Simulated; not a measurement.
# CaMgAsO4F (Tilasite): field gradients as cell or settings change, part 2 of 4

Aim: follow the field gradients at the nuclei of CaMgAsO4F (Tilasite) through further changes. The cell is a structure deposited in the COD. Its positions were relaxed in an earlier run. Planned: a check of grid; z stretched by +1 %, ions relaxed; atom 3 (Mg) moved by 0.05 Å; atom 3 (Mg) moved by 0.10 Å.

DFT, r2SCAN, plane-wave PAW, default files, scalar-relativistic, as far as a step names no other.

## Step 3: Z stretched by +1 %, ions relaxed

Changes to input.yaml since step 2:

```diff
@@ -4,3 +4,3 @@
     - [3.344, 4.472, 0.0]
-    - [-2.7699264348, 0.0, 6.4771598357]
+    - [-2.7699264348, 0.0, 6.5419314341]
   atoms:
@@ -23,3 +23,3 @@
 kpoints:
-  mp_grid: { grid: [3, 3, 3] }
+  mp_grid: { grid: [4, 4, 4] }
 scf:
@@ -36 +36,4 @@
     contact_densities: true
+relax:
+  f_tol: 0.02
+  max_steps: 60
```

On the command line:

```sh
$ dft run input.yaml --threads 4 --pin off --max-ram 8192MiB --backend cpu --events-out ev --progress --plain --runs-dir out
```

Standard output:

```text
Warning: at least one further symmetry operation maps every atom of the structure, as the run holds it, onto an atom to within 2.13e-5 (fractional), and is not used: no operation is sought that the atoms, as the run holds them, miss by more than 2.00e-5, twice crystal.symmetry.tolerance (1.0e-5). The run uses 2 unitary operations. The run imposes no operation that its atoms and lattice do not hold. Figures that only the operations left out would make equal are not made equal, and some can differ by far more than the structure misses those operations by: interpolated phonon frequencies and what the tetrahedron methods give by atom among them (crystal.symmetry.tolerance lists what is known). If the more symmetric structure is meant (of a frozen-density pass: in the run whose state it reads), write the positions to more decimals or symmetrise them. If the atoms are displaced on purpose, the operation is rightly left out
Warning: output.stress: scf.convergence.dr2_threshold = 1e-7 eV (the SCF's general default) is looser than the 1.6e-9 eV advised for a printed stress (1e-10 eV for each atom of the cell: 16). What an SCF threshold leaves in a stress goes as its square root, and in the free energy as the threshold itself, and one threshold admits the most on a small cell: of the crystals measured, under no hybrid functional and no lock of the moments, on runs that ended without the residual-converged pass, on stresses that held no estimate of that error, the worst erred by over 100 MPa in a component at 1e-7 eV an atom and by under 5 at 1e-10. Every solve of this run answers to scf.convergence.dr2_threshold, and the tensor of one is reported: a single SCF on the reported geometry and on this run's grids (its basis.xc_grid and basis.ecutrho_ratio typed), with scf.convergence.dr2_threshold at 1.6e-9 eV or tighter, prints it and tightens no other solve. Else set scf.convergence.dr2_threshold to 1.6e-9 eV or tighter. The threshold is an SCF's pass mark: one that does not reach it within its budget of iterations ends unconverged, or closes short of it on a stop that the run arms, and scf.convergence.dr2_threshold's page says what that costs each kind of run
Warning: RAYON_NUM_THREADS=4 ignored (pool sized by the plan → 4); use --threads N
[... 13 set-up lines as earlier in the session ...]
Crystal: 16 atoms, lattice volume = 195.661 Å³
Basis set: ecut = 500 eV, 4985 PW (Γ), exchange–correlation on 180×180×216 points (64 copies of the dense FFT grid, shifted against one another)
Bands: 82, of which v1, the nominal top of the filled ones, is band 66 counted from 1 (65 counted from 0)
[... 2 set-up lines as earlier in the session ...]
k-points: 24 of 64 (time reversal used)
[... 19 set-up lines as earlier in the session ...]
SCF iter   1: F=—  HF=-23410.284889 eV  |F-HF|=—  |Δ(HF+E_count)|=         —  Δρ=8.11e-3  dr2=1.03e-1  dr2_τ=7.06e-1  ethr=1.77e-3  ⟨swp⟩=7.9  Hψ=9499  notcnv=0  defer=54
preconditioner: auto → Resta (q_TF=auto, 2.555 Å⁻¹)  ε∞=3.2  [insulator: Δε(μ)=5.065 eV  Ē_g=17.167 eV  σ=0.020 eV  W_gap=1.00  n_scr=52 (ndim 8)  ℏωp=25.5 eV  f_vac=0.041  D(μ)=0.00/eV (n_scr^D=0)  ε∞_Penn≈3.2]
SCF iter   2: F=—  HF=-23410.594048 eV  |F-HF|=—  |Δ(HF+E_count)|=   3.09e-1  Δρ=4.38e-3  dr2=2.26e-2  dr2_τ=1.96e-3  ethr=7.77e-5  ⟨swp⟩=3.0  Hψ=4141  notcnv=0  defer=221
SCF iter   3: F=—  HF=-23410.590646 eV  |F-HF|=—  |Δ(HF+E_count)|=   3.40e-3  Δρ=1.04e-3  dr2=1.45e-3  dr2_τ=1.62e-4  ethr=1.71e-5  ⟨swp⟩=3.0  Hψ=3021  notcnv=0  defer=221
SCF iter   4: F=—  HF=-23410.590626 eV  |F-HF|=—  |Δ(HF+E_count)|=   1.97e-5  Δρ=3.25e-4  dr2=1.26e-4  dr2_τ=1.79e-5  ethr=1.10e-6  ⟨swp⟩=2.0  Hψ=3180  notcnv=0  defer=221
SCF iter   5: F=—  HF=-23410.590630 eV  |F-HF|=—  |Δ(HF+E_count)|=   4.44e-6  Δρ=1.12e-4  dr2=1.87e-5  dr2_τ=3.39e-6  ethr=9.58e-8  ⟨swp⟩=2.0  Hψ=3140  notcnv=0  defer=221
SCF iter   6: F=-23410.590632 eV  HF=-23410.590632 eV  |F-HF|=3.01e-8  |Δ(HF+E_count)|=   1.66e-6  Δρ=2.79e-5  dr2=1.41e-6  dr2_τ=1.70e-7  ethr=7.58e-9  ⟨swp⟩=4.0  Hψ=6318  notcnv=0
SCF 1 converged in 6 iterations: F = -23410.590632 eV  dr2 = 1.41e-6
relax step   1: F+E_penalty+E_count = -23410.59063212 eV  Δ(F+E_penalty+E_count) = +0.000e0 eV  max|allowed force component| = 2.051e-1 eV/Å  Δτ_max = 0.0000 Å  (6 SCF iters, dr2 threshold 1.00e-5 eV, accepted)
Initial density: handed on by an earlier stage of this run
Initial wavefunctions: those handed on with the density
iter 1 solved again at ethr=7.16e-7 eV; its pass at ethr=3.10e-3 eV (dr2=9.45e-4 eV) is discarded
SCF iter   1: F=—  HF=-23410.594219 eV  |F-HF|=—  |Δ(HF+E_count)|=         —  Δρ=1.11e-3  dr2=9.94e-4  dr2_τ=1.28e-2  ethr=7.16e-7  ⟨swp⟩=2.0  Hψ=5527  notcnv=0  defer=225
preconditioner: auto → Resta (q_TF=auto, 2.555 Å⁻¹)  ε∞=3.2  [insulator: Δε(μ)=5.058 eV  Ē_g=17.028 eV  σ=0.020 eV  W_gap=1.00  n_scr=52 (ndim 8)  ℏωp=25.5 eV  f_vac=0.044  D(μ)=0.00/eV (n_scr^D=0)  ε∞_Penn≈3.2]
SCF iter   2: F=—  HF=-23410.594992 eV  |F-HF|=—  |Δ(HF+E_count)|=   7.73e-4  Δρ=5.05e-4  dr2=2.05e-4  dr2_τ=2.69e-5  ethr=7.16e-7  ⟨swp⟩=2.0  Hψ=3294  notcnv=0  defer=225
SCF iter   3: F=—  HF=-23410.594993 eV  |F-HF|=—  |Δ(HF+E_count)|=   7.90e-7  Δρ=1.68e-4  dr2=2.81e-5  dr2_τ=5.07e-6  ethr=1.55e-7  ⟨swp⟩=2.0  Hψ=2715  notcnv=0  defer=225
SCF iter   4: F=—  HF=-23410.594996 eV  |F-HF|=—  |Δ(HF+E_count)|=   2.60e-6  Δρ=4.21e-5  dr2=2.90e-6  dr2_τ=4.42e-7  ethr=2.13e-8  ⟨swp⟩=2.0  Hψ=2582  notcnv=0  defer=225
SCF iter   5: F=-23410.594996 eV  HF=-23410.594996 eV  |F-HF|=1.66e-8  |Δ(HF+E_count)|=   3.76e-7  Δρ=1.59e-5  dr2=4.52e-7  dr2_τ=4.75e-8  ethr=1.99e-9  ⟨swp⟩=4.0  Hψ=6214  notcnv=0
SCF 2 converged in 5 iterations: F = -23410.594996 eV  dr2 = 4.52e-7
relax step   2: F+E_penalty+E_count = -23410.59499605 eV  Δ(F+E_penalty+E_count) = -4.364e-3 eV  max|allowed force component| = 9.789e-2 eV/Å  Δτ_max = 0.0075 Å  (5 SCF iters, dr2 threshold 2.63e-6 eV, accepted)
SCF iter   1: F=—  HF=-23410.595903 eV  |F-HF|=—  |Δ(HF+E_count)|=         —  Δρ=8.60e-4  dr2=6.51e-4  dr2_τ=7.82e-3  ethr=4.55e-6  ⟨swp⟩=3.3  Hψ=3860  notcnv=0  defer=225
preconditioner: auto → Resta (q_TF=auto, 2.555 Å⁻¹)  ε∞=3.2  [insulator: Δε(μ)=5.087 eV  Ē_g=17.041 eV  σ=0.020 eV  W_gap=1.00  n_scr=52 (ndim 8)  ℏωp=25.5 eV  f_vac=0.045  D(μ)=0.00/eV (n_scr^D=0)  ε∞_Penn≈3.2]
SCF iter   2: F=—  HF=-23410.596302 eV  |F-HF|=—  |Δ(HF+E_count)|=   3.99e-4  Δρ=3.74e-4  dr2=1.29e-4  dr2_τ=1.53e-5  ethr=4.93e-7  ⟨swp⟩=2.0  Hψ=3495  notcnv=0  defer=225
SCF iter   3: F=—  HF=-23410.596274 eV  |F-HF|=—  |Δ(HF+E_count)|=   2.75e-5  Δρ=1.36e-4  dr2=2.03e-5  dr2_τ=2.82e-6  ethr=9.81e-8  ⟨swp⟩=2.0  Hψ=2483  notcnv=0  defer=225
SCF iter   4: F=—  HF=-23410.596276 eV  |F-HF|=—  |Δ(HF+E_count)|=   1.61e-6  Δρ=3.20e-5  dr2=1.73e-6  dr2_τ=2.38e-7  ethr=1.54e-8  ⟨swp⟩=2.0  Hψ=2636  notcnv=0  defer=225
SCF iter   5: F=-23410.596276 eV  HF=-23410.596276 eV  |F-HF|=3.84e-8  |Δ(HF+E_count)|=   2.37e-7  Δρ=1.41e-5  dr2=3.36e-7  dr2_τ=3.49e-8  ethr=4.54e-10  ⟨swp⟩=4.0  Hψ=6573  notcnv=0
SCF 3 converged in 5 iterations: F = -23410.596276 eV  dr2 = 3.36e-7
relax step   3: F+E_penalty+E_count = -23410.59627603 eV  Δ(F+E_penalty+E_count) = -1.280e-3 eV  max|allowed force component| = 1.310e-2 eV/Å  Δτ_max = 0.0060 Å  (5 SCF iters, dr2 threshold 5.99e-7 eV, accepted)
iter 1 solved again at ethr=2.55e-10 eV; its pass at ethr=3.10e-3 eV (dr2=3.36e-7 eV) is discarded
SCF iter   1: F=—  HF=-23410.596276 eV  |F-HF|=—  |Δ(HF+E_count)|=         —  Δρ=1.41e-5  dr2=3.36e-7  dr2_τ=3.49e-8  ethr=2.55e-10  ⟨swp⟩=1.0  Hψ=4758  notcnv=0  defer=225
preconditioner: auto → Resta (q_TF=auto, 2.555 Å⁻¹)  ε∞=3.2  [insulator: Δε(μ)=5.085 eV  Ē_g=17.038 eV  σ=0.020 eV  W_gap=1.00  n_scr=52 (ndim 8)  ℏωp=25.5 eV  f_vac=0.045  D(μ)=0.00/eV (n_scr^D=0)  ε∞_Penn≈3.2]
SCF iter   2: F=—  HF=-23410.596276 eV  |F-HF|=—  |Δ(HF+E_count)|=   5.60e-8  Δρ=7.13e-6  dr2=1.12e-7  dr2_τ=7.74e-9  ethr=2.55e-10  ⟨swp⟩=2.0  Hψ=2332  notcnv=0  defer=225
SCF iter   3: F=-23410.596276 eV  HF=-23410.596276 eV  |F-HF|=1.11e-9  |Δ(HF+E_count)|=   5.30e-8  Δρ=4.20e-6  dr2=3.53e-8  dr2_τ=4.16e-9  ethr=7.58e-11  ⟨swp⟩=4.0  Hψ=6090  notcnv=0
SCF 4 converged in 3 iterations: F = -23410.596276 eV  dr2 = 3.53e-8
relax step   4: F+E_penalty+E_count = -23410.59627610 eV  Δ(F+E_penalty+E_count) = -6.949e-8 eV  max|allowed force component| = 1.295e-2 eV/Å  Δτ_max = 0.0000 Å  (3 SCF iters, accepted)
NSCF: frozen V_eff on 24 k-points
the band table was solved once a step of the walk had ended and its energy, with any forces and stress, was formed, with the checks that follow a solve (9247 applications of the Hamiltonian). They found nothing against the state; the energy, forces and stress were not computed again (output.eigenvalues in the input reference)
iter 1 solved again at ethr=2.67e-11 eV; its pass at ethr=3.10e-3 eV (dr2=3.53e-8 eV) is discarded
SCF iter   1: F=—  HF=-23410.596276 eV  |F-HF|=—  |Δ(HF+E_count)|=         —  Δρ=4.20e-6  dr2=3.53e-8  dr2_τ=4.16e-9  ethr=2.67e-11  ⟨swp⟩=1.0  Hψ=5544  notcnv=0
preconditioner: auto → Resta (q_TF=auto, 2.555 Å⁻¹)  ε∞=3.2  [insulator: Δε(μ)=5.085 eV  Ē_g=17.037 eV  σ=0.020 eV  W_gap=1.00  n_scr=52 (ndim 8)  ℏωp=25.5 eV  f_vac=0.045  D(μ)=0.00/eV (n_scr^D=0)  ε∞_Penn≈3.2]
SCF iter   2: F=-23410.596276 eV  HF=-23410.596276 eV  |F-HF|=3.48e-9  |Δ(HF+E_count)|=   3.53e-9  Δρ=1.94e-6  dr2=1.07e-8  dr2_τ=8.01e-10  ethr=2.67e-11  ⟨swp⟩=3.6  Hψ=4734  notcnv=0
SCF 5 converged in 2 iterations: F = -23410.596276 eV  dr2 = 1.07e-8
NSCF: frozen V_eff on 24 k-points
the band table was solved once a step of the walk had ended and its energy, with any forces and stress, was formed, with the checks that follow a solve (7457 applications of the Hamiltonian). They found nothing against the state; the energy, forces and stress were not computed again (output.eigenvalues in the input reference)
SCF converged after 2 iterations
Free energy (F): -23410.596276 eV
Harris-Foulkes:  -23410.596276 eV  (|F-HF|=3.48e-9)
Internal energy: -23410.596276 eV  (E = F + TS)
E sigma→0 (E₀):  -23410.596276 eV
Fermi energy:    7.798737 eV
--- Per-component energies (eV) ---
  E_band       = -1708.653933
  E_kinetic    = 2752.856228
  E_local      = -12426.389958  (includes V_loc(G=0)·N_el)
  E_nonlocal   = -484.017504
  E_hartree    = 5144.531347
  E_xc         = -1225.814350
  E_vxc        = -1722.652291  (∫ρ·V_xc dr)
  E_paw        = -7718.045167  (= ΣΔE_a)
  E_vpaw       = -229.116595  (= ΣTr[D̂ρ^β])
  E_aug_tail   = 0.010447  (compensation charges beyond the density's cutoff)
  E_vtau       = 111.595480  (kinetic-family band-sum trace: ∫τ·v_τ [+ j·A + Jᵃ·Aᵃ] dr)
  E_ewald      = -9450.000446
  E_core_change = -3.726873  (= ΣΔE_core)
  E_smearing   = -0.000000  (= −TS)
  E_closure    = -0.000000  (closes the sum)
  Σ components = -23410.596276   (vs F -23410.596276, Δ=0.00e0)
--- Forces (eV/Å), atoms counted from 1 ---
  atom   1  Ca    -0.00000135     0.00956535     0.00003686
  atom   2  Ca    -0.00000135    -0.00956535     0.00003686
  atom   3  Mg    -0.00011993     0.00008306     0.00000335
  atom   4  Mg    -0.00011993    -0.00008306     0.00000335
  atom   5  As    -0.00004907    -0.01176050     0.00002178
  atom   6  As    -0.00004907     0.01176050     0.00002178
  atom   7  O      0.01294089     0.01166305     0.00694304
  atom   8  O      0.01294089    -0.01166305     0.00694304
  atom   9  O     -0.00444930     0.00239284    -0.00147050
  atom  10  O     -0.00444930    -0.00239284    -0.00147050
  atom  11  O      0.00447675    -0.00244994     0.00139845
  atom  12  O      0.00447675     0.00244994     0.00139845
  atom  13  O     -0.01281775     0.01160538    -0.00694076
  atom  14  O     -0.01281775    -0.01160538    -0.00694076
  atom  15  F      0.00002910     0.00471200    -0.00001569
  atom  16  F      0.00002910    -0.00471200    -0.00001569
  max |Σ_I F_I| component: 4.69e-5 eV/Å
--- Stress (GPa, compression-positive) ---
       -0.281744       0.000000      -0.185957
        0.000000      -0.402835       0.000000
       -0.185951       0.000000      -1.154019
  P = ⅓ Tr σ = -0.6129 GPa (-6.129 kbar)
--- PAW observables at the nuclei: V_zz in 10²¹ V/m², potentials from the cell's mean, atoms counted from 1 ---
  atom   1  Ca V_zz =    +4.935848   η = 0.2425   by run symmetry: allowed   C_q = -4.8694 MHz
            electrostatic potential = -2214.006732 V   contact ρ = 41202.927489 e/Å³
  atom   2  Ca V_zz =    +4.935848   η = 0.2425   by run symmetry: allowed   C_q = -4.8694 MHz
            electrostatic potential = -2214.006732 V   contact ρ = 41202.927489 e/Å³
  atom   3  Mg V_zz =    -1.220013   η = 0.5548   by run symmetry: allowed   C_q = -5.8823 MHz
            electrostatic potential = -1104.027911 V   contact ρ = 7781.301541 e/Å³
  atom   4  Mg V_zz =    -1.220013   η = 0.5548   by run symmetry: allowed   C_q = -5.8823 MHz
            electrostatic potential = -1104.027911 V   contact ρ = 7781.301541 e/Å³
  atom   5  As V_zz =    +1.441531   η = 0.7884   by run symmetry: allowed   C_q = +10.8402 MHz
            electrostatic potential = -4511.500841 V   contact ρ = 235247.994920 e/Å³
  atom   6  As V_zz =    +1.441531   η = 0.7884   by run symmetry: allowed   C_q = +10.8402 MHz
            electrostatic potential = -4511.500841 V   contact ρ = 235247.994920 e/Å³
  atom   7  O  V_zz =   +12.247121   η = 0.0294   by run symmetry: allowed   C_q = -7.5751 MHz
            electrostatic potential = -622.182583 V   contact ρ = 2152.310825 e/Å³
  atom   8  O  V_zz =   +12.247121   η = 0.0294   by run symmetry: allowed   C_q = -7.5751 MHz
            electrostatic potential = -622.182583 V   contact ρ = 2152.310825 e/Å³
  atom   9  O  V_zz =   +12.438560   η = 0.0468   by run symmetry: allowed   C_q = -7.6935 MHz
            electrostatic potential = -621.931704 V   contact ρ = 2152.154795 e/Å³
  atom  10  O  V_zz =   +12.438560   η = 0.0468   by run symmetry: allowed   C_q = -7.6935 MHz
            electrostatic potential = -621.931704 V   contact ρ = 2152.154795 e/Å³
  atom  11  O  V_zz =   +12.438686   η = 0.0468   by run symmetry: allowed   C_q = -7.6936 MHz
            electrostatic potential = -621.931710 V   contact ρ = 2152.154840 e/Å³
  atom  12  O  V_zz =   +12.438686   η = 0.0468   by run symmetry: allowed   C_q = -7.6936 MHz
            electrostatic potential = -621.931710 V   contact ρ = 2152.154840 e/Å³
  atom  13  O  V_zz =   +12.247146   η = 0.0294   by run symmetry: allowed   C_q = -7.5751 MHz
            electrostatic potential = -622.182582 V   contact ρ = 2152.310711 e/Å³
  atom  14  O  V_zz =   +12.247146   η = 0.0294   by run symmetry: allowed   C_q = -7.5751 MHz
            electrostatic potential = -622.182582 V   contact ρ = 2152.310711 e/Å³
  atom  15  F  V_zz =    -3.652510   η = 0.6259   by run symmetry: allowed
            electrostatic potential = -738.870920 V   contact ρ = 3118.716515 e/Å³
  atom  16  F  V_zz =    -3.652510   η = 0.6259   by run symmetry: allowed
            electrostatic potential = -738.870920 V   contact ρ = 3118.716515 e/Å³
--- Band table (eV; the first three rows and the last of 24) ---
  k-point 0: bands = ["-69.0938", "-69.0934", "-34.2292", "-34.2231", "-34.2230", "-34.2087", "-34.2012", "-34.2008", "-33.6844", "-33.6796", "-30.5573", "-30.5571", "-30.5504", "-30.5499", "-30.5433", "-30.5433", "-30.4393", "-30.4392", "-30.4232", "-30.4231", "-17.5310", "-17.4153", "-14.6824", "-14.5013", "-14.1556", "-14.0715", "-13.9163", "-13.8321", "-13.8128", "-13.6376", "-12.1985", "-12.1190", "-12.1152", "-12.0159", "-12.0077", "-11.9421", "-2.7125", "-2.4842", "0.0656", "0.5754", "0.6461", "1.0725", "1.5244", "1.5499", "1.7388", "1.8322", "1.9601", "2.3341", "2.4169", "2.7838", "2.9844", "3.5449", "3.5956", "3.6958", "3.7678", "3.9021", "4.0258", "4.3889", "4.7014", "4.7032", "4.7092", "4.7159", "4.8213", "5.1382", "5.1604", "5.2513", "10.3359", "11.9126", "12.6597", "13.4711", "13.5666", "13.6241", "13.8889", "13.9497", "14.4865", "14.5961", "14.7609", "14.8811", "15.0951", "15.1946", "15.3520", "15.4509"]
  k-point 1: bands = ["-69.0937", "-69.0935", "-34.2264", "-34.2231", "-34.2229", "-34.2115", "-34.2012", "-34.2010", "-33.6837", "-33.6803", "-30.5573", "-30.5571", "-30.5504", "-30.5500", "-30.5433", "-30.5433", "-30.4393", "-30.4392", "-30.4232", "-30.4231", "-17.5138", "-17.4321", "-14.6913", "-14.5769", "-14.1040", "-14.0431", "-13.9081", "-13.8984", "-13.7200", "-13.6284", "-12.2048", "-12.1455", "-12.1066", "-12.0273", "-12.0048", "-11.9512", "-2.7157", "-2.5610", "0.2280", "0.5920", "0.8141", "1.0743", "1.4796", "1.5219", "1.5638", "1.7093", "1.9957", "2.3753", "2.5010", "2.7299", "3.1298", "3.5620", "3.5739", "3.7900", "3.8036", "3.8815", "3.9677", "4.3351", "4.5399", "4.6246", "4.7203", "4.7208", "4.8629", "5.1125", "5.1299", "5.2125", "10.7285", "11.8569", "12.7644", "13.3442", "13.4581", "13.6582", "13.8658", "14.0421", "14.1887", "14.5257", "14.8994", "14.9355", "15.1556", "15.2418", "15.3343", "15.4060"]
  k-point 2: bands = ["-69.0936", "-69.0936", "-34.2234", "-34.2234", "-34.2185", "-34.2185", "-34.2011", "-34.2011", "-33.6820", "-33.6820", "-30.5572", "-30.5572", "-30.5502", "-30.5502", "-30.5433", "-30.5433", "-30.4392", "-30.4392", "-30.4232", "-30.4232", "-17.4728", "-17.4728", "-14.6687", "-14.6687", "-14.0426", "-14.0426", "-13.9140", "-13.9140", "-13.6394", "-13.6394", "-12.1949", "-12.1949", "-12.0700", "-12.0700", "-11.9770", "-11.9770", "-2.6763", "-2.6763", "0.5155", "0.5155", "1.0996", "1.0996", "1.2631", "1.2631", "1.6123", "1.6123", "2.2033", "2.2033", "2.6476", "2.6476", "3.4467", "3.4467", "3.6828", "3.6828", "3.8886", "3.8886", "3.9883", "3.9883", "4.5400", "4.5400", "4.7045", "4.7045", "5.0153", "5.0153", "5.1452", "5.1452", "11.4599", "11.4599", "13.0461", "13.0461", "13.5083", "13.5083", "13.8680", "13.8680", "14.3443", "14.3443", "14.9489", "14.9489", "15.1714", "15.1714", "15.4581", "15.4581"]
  k-point 23: bands = ["-69.0936", "-69.0936", "-34.2235", "-34.2235", "-34.2185", "-34.2185", "-34.2011", "-34.2011", "-33.6818", "-33.6818", "-30.5572", "-30.5572", "-30.5501", "-30.5501", "-30.5432", "-30.5432", "-30.4392", "-30.4392", "-30.4232", "-30.4232", "-17.4788", "-17.4788", "-14.6740", "-14.6740", "-14.0438", "-14.0438", "-13.8924", "-13.8924", "-13.5248", "-13.5248", "-12.3327", "-12.3327", "-12.1921", "-12.1921", "-11.9118", "-11.9118", "-2.1388", "-2.1388", "0.5037", "0.5037", "1.0160", "1.0160", "1.3440", "1.3440", "1.6386", "1.6386", "1.9630", "1.9630", "2.6731", "2.6731", "3.3740", "3.3740", "3.5924", "3.5924", "3.7429", "3.7429", "4.2028", "4.2028", "4.3623", "4.3623", "4.4633", "4.4633", "4.8248", "4.8248", "4.8975", "4.8975", "12.2533", "12.2533", "13.1554", "13.1554", "13.3435", "13.3435", "14.0179", "14.0179", "14.1416", "14.1416", "15.0762", "15.0762", "15.3018", "15.3018", "15.5765", "15.5765"]
--- Relaxed structure (4 steps of the walk, 4 accepted, 0 SCFs on fresh bases) ---
  F+E_penalty+E_count = -23410.59627610 eV   max|allowed force component| = 1.295e-2 eV/Å
  atoms:
    - { symbol: Ca, position: [0.3359084338075023, 0.6712166577349244, 0.7509711438151934] }
    - { symbol: Ca, position: [0.6712166577349246, 0.33590843380750235, 0.25097114381519325] }
    - { symbol: Mg, position: [1.0035649833692148, 0.003562932970312571, 0.5009752661567786] }
    - { symbol: Mg, position: [0.003562932970312513, 1.0035649833692146, 0.0009752661567786378] }
    - { symbol: As, position: [0.6824590860186655, 0.32466687320125265, 0.7509752419384633] }
    - { symbol: As, position: [0.3246668732012526, 0.6824590860186655, 0.2509752419384634] }
    - { symbol: O, position: [0.7440762651674467, 0.6193890361058563, 0.9224505371300562] }
    - { symbol: O, position: [0.6193890361058563, 0.7440762651674468, 0.4224505371300563] }
    - { symbol: O, position: [0.10478007027719502, 0.6753215268713308, 0.38046044183823513] }
    - { symbol: O, position: [0.6753215268713311, 0.1047800702771951, 0.8804604418382351] }
    - { symbol: O, position: [0.9023456303725901, 0.331804552918781, 0.6214907521197711] }
    - { symbol: O, position: [0.331804552918781, 0.9023456303725901, 0.12149075211977108] }
    - { symbol: O, position: [0.38773453563097443, 0.26304669497530747, 0.5795014216982183] }
    - { symbol: O, position: [0.26304669497530747, 0.38773453563097443, 0.07950142169821829] }
    - { symbol: F, position: [0.08497573160245459, 0.9221469891761913, 0.7509751953032838] }
    - { symbol: F, position: [0.9221469891761913, 0.0849757316024546, 0.2509751953032837] }
--- Löwdin populations: 16 sites ---
  site symbol       q [e]
     0     Ca      8.2682
     1     Ca      8.2682
     2     Mg      8.3622
     3     Mg      8.3622
     4     As     13.0646
     5     As     13.0646
     6      O      6.9943
     7      O      6.9943
     8      O      6.9947
     9      O      6.9947
    10      O      6.9947
    11      O      6.9947
    12      O      6.9943
    13      O      6.9943
    14      F      7.7906
    15      F      7.7906
  spilling = 0.008128 (of n_electrons = 132.000000)
```

Run time: 75 s. Hardware: 4 threads of Arm Neoverse V1, shared host; peak memory 1.5 GiB.

The steps of the relaxation:

```tsv
step	energy change (eV)	largest force component (eV/Å)
1	0.0000	0.205
2	-0.0044	0.098
3	-0.0056	0.013
4	-0.0056	0.013
```

Largest displacement: 0.013 Å (atom 7 and its like, O); mean 0.005 Å.

State: gap on the mesh 5.08 eV, largest force 0.019 eV/Å, pressure -0.6 GPa.

Against step 1 (V_zz in 10²¹ V/m²):

```tsv
site	atoms	V_zz, r2SCAN relaxed	V_zz, changed cell	η, r2SCAN relaxed	η, changed cell
Ca	1, 2	4.81	4.94	0.25	0.24
Mg	3, 4	-1.38	-1.22	0.52	0.55
As	5, 6	1.38	1.44	0.88	0.79
O7	7, 8, 13, …	12.20	12.25	0.02	0.03
O9	9, 10, 11, …	12.39	12.44	0.04	0.05
F	15, 16	-3.56	-3.65	0.57	0.63
```

The sizes of the gradients above 0.15 moved by 2.6 % in the median, 12 % at the site that moves most (small gradients counted from 0.15; Mg, -1.38 to -1.22).

[end of part 2 of 4]
